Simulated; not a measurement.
# FGeH3OSi: a spread of methods and bases

How do the results and run time of FGeH3OSi respond when the settings are drawn wide?

The runs use an electronic-structure code, Gaussian basis; the settings change from run to run.

## Step 1: The relaxed structure

An earlier PBE0-D4 in a triple-zeta def2 set relaxation fixed the geometry.

7 atoms, charge 0, spin multiplicity 1.

Atoms are counted from 1 here; the program's logs count them from 0.

Bond lengths: F1–Ge2 1.764 Å, Ge2–O3 1.767 Å, O3–Si4 1.653 Å, Si4–H5 1.484 Å, Si4–H6 1.485 Å, Si4–H7 1.485 Å. Angles: F1–Ge2–O3 97.7°, Ge2–O3–Si4 137.3°, O3–Si4–H5 107.6°, O3–Si4–H6 110.5°, O3–Si4–H7 110.5°, H5–Si4–H6 109.3°, H5–Si4–H7 109.3°, H6–Si4–H7 109.5°.

## Step 2: B97/ANO-RCC-VTZP

The input, in.yaml:

```yaml
crystal:
  periodic: [false, false, false]
  atoms:
    - {symbol: F, position_ang: [0.890026, -1.599508, 1.603397]}
    - {symbol: Ge, position_ang: [-0.347298, -2.244761, 0.524792]}
    - {symbol: O, position_ang: [-0.643985, -0.769820, -0.402737]}
    - {symbol: Si, position_ang: [-0.078482, 0.783745, -0.427166]}
    - {symbol: H, position_ang: [-0.796317, 1.505014, -1.507400]}
    - {symbol: H, position_ang: [-0.342184, 1.454231, 0.871234]}
    - {symbol: H, position_ang: [1.379539, 0.802998, -0.707721]}
basis:
  gaussian: {orbitals: ANO-RCC-VTZP}
hamiltonian: {xc: {name: B97}}
```

Launch:

```
> dft run in.yaml --threads 4 --pin off --events-out ev --progress --plain --max-ram 10444MiB
```

Log:

```text
Functional definition: B97
  name "B97"
  cite "Becke, J. Chem. Phys. 107, 8554 (1997) doi:10.1063/1.475007"
  parameter cx = 0.1943
  parameter cx0 = 0.8094
  parameter cx1 = 0.5073
  parameter cx2 = 0.7481
  parameter css0 = 0.1737
  parameter css1 = 2.3487
  parameter css2 = -2.4868
  parameter cos0 = 0.9454
  parameter cos1 = 0.7471
  parameter cos2 = -4.5961
  exchange = spin_sum(e_x_unif_s*poly(b97_u_x, cx0, cx1, cx2)) + cx*exact_x
  correlation = spin_sum(e_c_pw_same_spin*poly(b97_u_same, css0, css1, css2))
      + integral(e_c_pw_opposite_spin*poly(b97_u_opposite, cos0, cos1, cos2))
1475 factors; their error is unknown
mean field evaluation 1: about -69814.3310 eV, gradient 7.0e1 eV
mean field evaluation 2: about -69766.7783 eV, gradient 1.6e2 eV
mean field evaluation 4: about -69821.7923 eV, gradient 1.8e1 eV
mean field evaluation 8: about -69822.2806 eV, gradient 2.5e-1 eV
mean field evaluation 16: about -69822.5181 eV, gradient 5.2e-5 eV
mean field -69822.51814976 eV, -2565.9302146010 hartree, gradient 5.2e-5 eV, S^2 0.000000; 0 other end points of the search recorded, 0 dependent functions left out
reference -69822.51818525 eV, -2565.9302159051 hartree; 33, 33 occupied and 146, 146 virtual orbitals, 1475 factors
Total energy: -69822.51818525 eV, -2565.9302159051 hartree
Relativity: scalar
```

Wall time 8 s (4 threads of Arm Neoverse V1, shared host); peak memory 0.52 GiB.

## Step 3: B3LYP5/cc-pVTZ-DK

This run has a grid of angular degree 47, finite nuclei.

in.yaml, as its differences from that of step 2:

```diff
@@ -11,3 +11,4 @@
 basis:
-  gaussian: {orbitals: ANO-RCC-VTZP}
-hamiltonian: {xc: {name: B97}}
+  gaussian: {orbitals: cc-pVTZ-DK, final_grid: {core_spheres: 20, valence_spheres: 16, degree: 47}, nuclear_model: gaussian}
+hamiltonian: {xc: {name: B3LYP5}}
+output: {forces: true}
```

Same command.

Log:

```text
Functional definition: B3LYP5
  name "B3LYP5"
  cite "Stephens, Devlin, Chabalowski & Frisch, J. Phys. Chem. 98, 11623 (1994) doi:10.1021/j100096a001"
  cite "Becke, Phys. Rev. A 38, 3098 (1988) doi:10.1103/PhysRevA.38.3098"
  cite "Lee, Yang & Parr, Phys. Rev. B 37, 785 (1988) doi:10.1103/PhysRevB.37.785"
  cite "Vosko, Wilk & Nusair, Can. J. Phys. 58, 1200 (1980) doi:10.1139/p80-159"
  parameter a0 = 0.2
  parameter ax = 0.72
  parameter ac = 0.81
  exchange = (1 - a0 - ax)*slater_x + ax*b88_x + a0*exact_x
  correlation = (1 - ac)*vwn5_c + ac*lyp_c
1196 factors; their error is unknown
mean field evaluation 1: about -69814.0807 eV, gradient 7.2e1 eV
mean field evaluation 2: about -69767.3420 eV, gradient 1.6e2 eV
mean field evaluation 4: about -69821.5943 eV, gradient 1.8e1 eV
mean field evaluation 8: about -69822.0716 eV, gradient 1.2e-1 eV
mean field evaluation 16: about -69822.3034 eV, gradient 1.1e-4 eV
mean field -69822.30341374 eV, -2565.9223231977 hartree, gradient 2.6e-5 eV, S^2 0.000000; 0 other end points of the search recorded, 0 dependent functions left out
the calculation of the forces begins
reference -69822.30366523 eV, -2565.9223324398 hartree; 33, 33 occupied and 146, 146 virtual orbitals, 1196 factors
Total energy: -69822.30366523 eV, -2565.9223324398 hartree
Relativity: scalar
Atom 0 at     0.890026    -1.599508     1.603397 Å, force     0.251511     0.102704     0.231007 eV/Å
Atom 1 at    -0.347298    -2.244761     0.524792 Å, force    -0.195724    -0.414857    -0.042116 eV/Å
Atom 2 at    -0.643985    -0.769820    -0.402737 Å, force    -0.184686    -0.104418    -0.157975 eV/Å
Atom 3 at    -0.078482     0.783745    -0.427166 Å, force     0.133035     0.408087    -0.022855 eV/Å
Atom 4 at    -0.796317     1.505014    -1.507400 Å, force     0.018952    -0.008360     0.024166 eV/Å
Atom 5 at    -0.342184     1.454231     0.871234 Å, force     0.010392     0.000203    -0.036147 eV/Å
Atom 6 at     1.379539     0.802998    -0.707721 Å, force    -0.033481     0.016642     0.003920 eV/Å
Dipole moment:    -0.195150    -0.237544    -0.114477 e Å
```

It took 3.8 s on 4 threads of Arm Neoverse V1, shared host; peak memory 0.48 GiB.

Largest force 0.461 eV/Å, dipole 1.58 D.

## Step 4: MP2/def2-TZVPP

This run has unrestricted orbitals, a point charge of 2.00 e beside it, correlated electrons set to outside_noble_gas.

in.yaml, as its differences from that of step 3:

```diff
@@ -11,4 +11,6 @@
 basis:
-  gaussian: {orbitals: cc-pVTZ-DK, final_grid: {core_spheres: 20, valence_spheres: 16, degree: 47}, nuclear_model: gaussian}
-hamiltonian: {xc: {name: B3LYP5}}
+  gaussian: {orbitals: def2-TZVPP, point_charges: [{charge: 2.00, position_ang: [5.826, -0.839, -0.822]}]}
+magnetization: {spin_polarized: true, initial_magnetization: 0}
+hamiltonian: {xc: {name: HF}}
+correlation: {method: mp2, electrons: outside_noble_gas}
 output: {forces: true}
```

Launched as before.

Log:

```text
Functional definition: HF
  name "HF"
  cite "Fock, Z. Phys. 61, 126 (1930) doi:10.1007/BF01340294"
  parent pbe
  exchange = exact_x
  correlation = 0
1199 factors; integrals over basis functions are off by at most 9.6e-4 eV
mean field evaluation 1: about -69127.9529 eV, gradient 3.4e1 eV
mean field evaluation 2: about -69127.9597 eV, gradient 3.4e1 eV
mean field evaluation 4: about -69132.2222 eV, gradient 2.3e0 eV
mean field evaluation 8: about -69132.2737 eV, gradient 9.7e-4 eV
mean field evaluation 16: about -69131.0637 eV, gradient 5.6e0 eV
mean field -69132.27374961 eV, -2540.5642007600 hartree, gradient 3.2e-6 eV, S^2 0.000000; 2 other end points of the search recorded, 0 dependent functions left out
21 core orbitals not correlated: weight in the atoms' cores, before any rotation towards them, 0.938 or more for the frozen orbitals, at most 0.060 for the correlated occupied ones
reference -69132.27374961 eV, -2540.5642007600 hartree; 12, 12 occupied and 161, 161 virtual orbitals, 1199 factors
second order -19.24205849 eV of doubles, -0.00000000 eV of singles
the calculation of the forces begins
Total energy: -69151.51580810 eV, -2541.2713333666 hartree
Atom 0 at     0.890026    -1.599508     1.603397 Å, force     0.574368     0.226843     0.119928 eV/Å
Atom 1 at    -0.347298    -2.244761     0.524792 Å, force    -0.585157    -0.527919    -0.045936 eV/Å
Atom 2 at    -0.643985    -0.769820    -0.402737 Å, force     0.260024     0.112301    -0.163944 eV/Å
Atom 3 at    -0.078482     0.783745    -0.427166 Å, force    -0.887149     0.492473     0.108151 eV/Å
Atom 4 at    -0.796317     1.505014    -1.507400 Å, force     0.318257    -0.138082     0.141791 eV/Å
Atom 5 at    -0.342184     1.454231     0.871234 Å, force     0.241605    -0.128169    -0.218338 eV/Å
Atom 6 at     1.379539     0.802998    -0.707721 Å, force     0.210277    -0.089859    -0.012865 eV/Å
Dipole moment:    -0.568244    -0.196339    -0.064873 e Å
```

Wall time 10 s (4 threads of Arm Neoverse V1, shared host); peak memory 0.85 GiB.

Largest force 1.020 eV/Å, dipole 2.90 D, ⟨S²⟩ 0.000.

## Step 5: RPBE/aug-cc-pVTZ

in.yaml, as its differences from that of step 4:

```diff
@@ -11,6 +11,3 @@
 basis:
-  gaussian: {orbitals: def2-TZVPP, point_charges: [{charge: 2.00, position_ang: [5.826, -0.839, -0.822]}]}
-magnetization: {spin_polarized: true, initial_magnetization: 0}
-hamiltonian: {xc: {name: HF}}
-correlation: {method: mp2, electrons: outside_noble_gas}
-output: {forces: true}
+  gaussian: {orbitals: aug-cc-pVTZ}
+hamiltonian: {xc: {name: RPBE}}
```

Same command.

Log:

```text
Functional definition: RPBE
  name "RPBE"
  cite "Hammer, Hansen & Nørskov, Phys. Rev. B 59, 7413 (1999) doi:10.1103/PhysRevB.59.7413"
  cite "Perdew, Burke & Ernzerhof, Phys. Rev. Lett. 77, 3865 (1996) doi:10.1103/PhysRevLett.77.3865"
  parameter kappa = 0.804
  parameter beta = 0.06672455060314922
  exchange = rpbe_x(kappa = kappa, mu = beta*pi^2/3)
  correlation = pbe_c(beta = beta)
1386 factors; their error is unknown
mean field evaluation 1: about -69200.4480 eV, gradient 7.9e1 eV
mean field evaluation 2: about -69081.9065 eV, gradient 2.2e2 eV
mean field evaluation 4: about -69208.2618 eV, gradient 3.9e1 eV
mean field evaluation 8: about -69210.6264 eV, gradient 1.3e-1 eV
mean field evaluation 16: about -69210.6045 eV, gradient 8.3e-5 eV
mean field -69210.60445180 eV, -2543.4428009709 hartree, gradient 6.8e-6 eV, S^2 0.000000; 0 other end points of the search recorded, 0 dependent functions left out
reference -69210.60451093 eV, -2543.4428031441 hartree; 33, 33 occupied and 237, 237 virtual orbitals, 1386 factors
Total energy: -69210.60451093 eV, -2543.4428031441 hartree
```

Run time: 3.2 s. Hardware: 4 threads of Arm Neoverse V1, shared host; peak memory 0.42 GiB.

## Step 6: HF/cc-pVTZ-DK

in.yaml, as its differences from that of step 5:

```diff
@@ -11,3 +11,4 @@
 basis:
-  gaussian: {orbitals: aug-cc-pVTZ}
-hamiltonian: {xc: {name: RPBE}}
+  gaussian: {orbitals: cc-pVTZ-DK}
+hamiltonian: {xc: {name: HF}}
+output: {forces: true}
```

The command is unchanged.

Log:

```text
Functional definition: HF
  name "HF"
  cite "Fock, Z. Phys. 61, 126 (1930) doi:10.1007/BF01340294"
  parent pbe
  exchange = exact_x
  correlation = 0
1405 factors; their error is unknown
mean field evaluation 1: about -69737.8012 eV, gradient 4.7e1 eV
mean field evaluation 2: about -69739.9922 eV, gradient 3.7e1 eV
mean field evaluation 4: about -69742.0282 eV, gradient 1.4e0 eV
mean field evaluation 8: about -69743.3591 eV, gradient 3.2e-1 eV
mean field -69743.35933921 eV, -2563.0211819692 hartree, gradient 2.6e-5 eV, S^2 0.000000; 0 other end points of the search recorded, 0 dependent functions left out
the calculation of the forces begins
reference -69743.35933921 eV, -2563.0211819692 hartree; 33, 33 occupied and 146, 146 virtual orbitals, 1405 factors
Total energy: -69743.35933921 eV, -2563.0211819692 hartree
Relativity: scalar
Atom 0 at     0.890026    -1.599508     1.603397 Å, force    -0.505803    -0.200006    -0.466933 eV/Å
Atom 1 at    -0.347298    -2.244761     0.524792 Å, force     0.300751     0.713925     0.033647 eV/Å
Atom 2 at    -0.643985    -0.769820    -0.402737 Å, force     0.404286    -0.122079     0.488130 eV/Å
Atom 3 at    -0.078482     0.783745    -0.427166 Å, force    -0.150381    -0.244266    -0.062343 eV/Å
Atom 4 at    -0.796317     1.505014    -1.507400 Å, force     0.091063    -0.067649     0.127247 eV/Å
Atom 5 at    -0.342184     1.454231     0.871234 Å, force     0.034290    -0.079235    -0.155306 eV/Å
Atom 6 at     1.379539     0.802998    -0.707721 Å, force    -0.174207    -0.000689     0.035556 eV/Å
Dipole moment:    -0.214478    -0.245000    -0.132430 e Å
```

Run time: 2.2 s. Hardware: 4 threads of Arm Neoverse V1, shared host; peak memory 0.47 GiB.

Largest force 0.775 eV/Å, dipole 1.69 D.

(Part 1 of 2 ends here.)
